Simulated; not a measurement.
# GaAs: the cost of one run

Program: an electronic-structure code. Level of theory: DFT PBEsol, scalar-relativistic, plane waves, PAW. These are calculated values, not measurements.

The COD entry's cell or inner coordinates are ideal or old and differ from later refinements, so a difference from it is no clean test against experiment.

5 further runs of the same task are left out: 2 that didn't finish, 3 set aside as unsound or not needed.

### 1 The system as given

It takes space group F-43m (No. 216, cubic). The conventional cell has a = 5.470 Å, b = 5.470 Å, c = 5.470 Å, α = 90.00°, β = 90.00°, γ = 90.00°. Al (site symmetry -43m) has 4 P at 2.37 Å in its first shell of neighbours. P (site symmetry -43m) is surrounded by 4 Al at 2.37 Å.

As a file:

```cif
data_structure
_symmetry_space_group_name_H-M 'F-43m'
_symmetry_Int_Tables_number 216
_cell_length_a 5.4703
_cell_length_b 5.4703
_cell_length_c 5.4703
_cell_angle_alpha 90.000
_cell_angle_beta 90.000
_cell_angle_gamma 90.000
_cell_volume 163.70
loop_
_atom_site_label
_atom_site_type_symbol
_atom_site_symmetry_multiplicity
_atom_site_Wyckoff_symbol
_atom_site_fract_x
_atom_site_fract_y
_atom_site_fract_z
_atom_site_occupancy
Al1 Al 4 a 0.00000 0.00000 0.00000 1
P1 P 4 c 0.25000 0.25000 0.25000 1
```

It is the result of an earlier relaxation at this level (volume 20.46 Å³/atom; gap on the mesh: 1.45 eV).

### 2 The film's bulk: GaAs

Relaxed beforehand at this level: -4278.4300 eV/atom, gap on the mesh 0.42 eV.

```cif
data_structure
_symmetry_space_group_name_H-M 'P 1'
_symmetry_Int_Tables_number 1
_cell_length_a 4.0010
_cell_length_b 4.0010
_cell_length_c 4.0010
_cell_angle_alpha 60.000
_cell_angle_beta 60.000
_cell_angle_gamma 60.000
_cell_volume 45.29
loop_
_atom_site_label
_atom_site_type_symbol
_atom_site_fract_x
_atom_site_fract_y
_atom_site_fract_z
_atom_site_occupancy
Ga1 Ga 0.00000 0.00000 0.00000 1
As1 As 0.75000 0.75000 0.75000 1
```


### 3 The film's bulk on the base's lattice

The (110) plane of GaAs is fitted to the (110) plane of AlP, a strain of -3.3 % along x and -3.3 % along y; the third vector and the atoms relax.

The input, input.yaml:

```yaml
crystal:
  lattice:
    - [3.8681183853, 0.0, 0.0]
    - [0.0, 5.4703454814, 0.0]
    - [1.9340591927, -2.7351727407, 2.0832539778]
  atoms:
    - { symbol: Ga, position: [0.0, 0.0, 0.0] }
    - { symbol: As, position: [0.5, 0.75, 0.0] }
basis:
  ecutwfc: 420
kpoints:
  mp_grid: { grid: [9, 7, 16] }
hamiltonian:
  xc: pbesol
scf:
  occupations: { method: gaussian, width: 0.02 }
output:
  forces: true
  stress: true
  eigenvalues: true
relax:
  adjacent_minimum: "off"
  f_tol: 0.01
  max_steps: 50
  cell: { fix: [a, b, gamma], stress_tol: 0.1 }
```

Run with:

```
$ dft run input.yaml --threads 2 --pin off --max-ram 5120MiB --backend cpu --events-out ev --progress --plain --runs-dir out
```

**Question.** How long does this run take on 2 threads of Intel Xeon 6975P-C (Granite Rapids), shared host, and how much memory does it need?

About 49 s, with a peak of 0.79 GiB.
